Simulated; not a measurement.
CuO2:

```xyz
6
Lattice="1.4126 -5.2107 0.0000 1.4126 5.2107 0.0000 0.0000 0.0000 4.3434" Properties=species:S:1:pos:R:3 pbc="T T T"
Cu    1.4126    3.4677    3.2576
Cu    1.4126   -3.4677    1.0859
O     1.4126   -3.0115    3.2576
O     1.4126    3.0115    1.0859
O     1.4126   -0.5366    3.2576
O     1.4126    0.5366    1.0859
```

The cell comes from a database or a generator and needn't be the stable form of this composition.

* Program: an electronic-structure code
* Task: relaxation of cell and atoms
* Functional: PBEsol
* Potentials or basis: built-in PAW
* Cutoff: 420 eV (not typed: the program's choice for these potentials)
* k mesh: 10 × 10 × 6
* Occupations: fermi-dirac, width 0.05 eV
* Spin: no spin polarisation

At the start: volume 10.66 Å³/atom.

Q: How do energy, volume and symmetry change on relaxing?

A: It ends after 16 steps and the volume is 9.30 Å³/atom (-12.7 %); space group Cmcm (No. 63, to 0.05 Å).

The path:
| step | energy change (eV) | largest force (eV/Å) | volume (Å³) |
| --- | --- | --- | --- |
| 1 | 0.0000 | 0.5173 | 63.94 |
| 2 | -0.1238 | 0.2581 | 60.37 |
| 3 | -0.1720 | 0.2093 | 56.26 |
| 4 | -0.1703 | 0.0990 | 57.88 |
| 5 | -0.1746 | 0.0748 | 57.51 |
| 6 | -0.1767 | 0.0502 | 57.34 |
| 7 | -0.1824 | 0.0204 | 56.71 |
| 8 | -0.1830 | 0.0089 | 56.66 |
| 9 | -0.1829 | 0.0076 | 56.67 |
| 10 | -0.1829 | 0.0007 | 56.67 |
| 11 | -0.1607 | 0.0025 | 56.67 |
| 12 | -0.1677 | 0.0068 | 55.78 |
| 13 | -0.1671 | 0.0071 | 55.92 |
| 14 | -0.1628 | 0.0070 | 55.92 |
| 15 | -0.1635 | 0.0034 | 55.81 |
| 16 | -0.1629 | 0.0035 | 55.81 |

Final structure:
```cif
data_structure
_symmetry_space_group_name_H-M 'P 1'
_symmetry_Int_Tables_number 1
_cell_length_a 5.0443
_cell_length_b 5.0443
_cell_length_c 4.0786
_cell_angle_alpha 90.000
_cell_angle_beta 90.000
_cell_angle_gamma 147.468
_cell_volume 55.81
loop_
_atom_site_label
_atom_site_type_symbol
_atom_site_fract_x
_atom_site_fract_y
_atom_site_fract_z
_atom_site_occupancy
Cu1 Cu 0.15927 0.84073 0.75000 1
Cu2 Cu 0.84073 0.15927 0.25000 1
O1 O 0.79059 0.20941 0.75000 1
O2 O 0.20941 0.79059 0.25000 1
O3 O 0.53255 0.46745 0.75000 1
O4 O 0.46745 0.53255 0.25000 1
```

Caveat: the plane-wave basis is chosen anew once the cell has moved, so the energies of steps on either side of that aren't comparable; the pressure holds a Pulay correction of +1.0 GPa for the finite cutoff; the run has no spin polarisation; the PAW data sets come from PBE, with cores solved anew for the run's functional, which leaves a small shift of forces and pressure.

The PBEsol cell relaxation behind this (6 atoms in its input) took 2 min on 2 threads of Arm Neoverse V2, with a peak memory of 0.52 GiB. The command was `dft run input.yaml --threads 2 --pin off --max-ram 5632MiB --backend cpu --events-out ev --progress --plain --runs-dir out`. The host was shared with other jobs. The program was a development build.
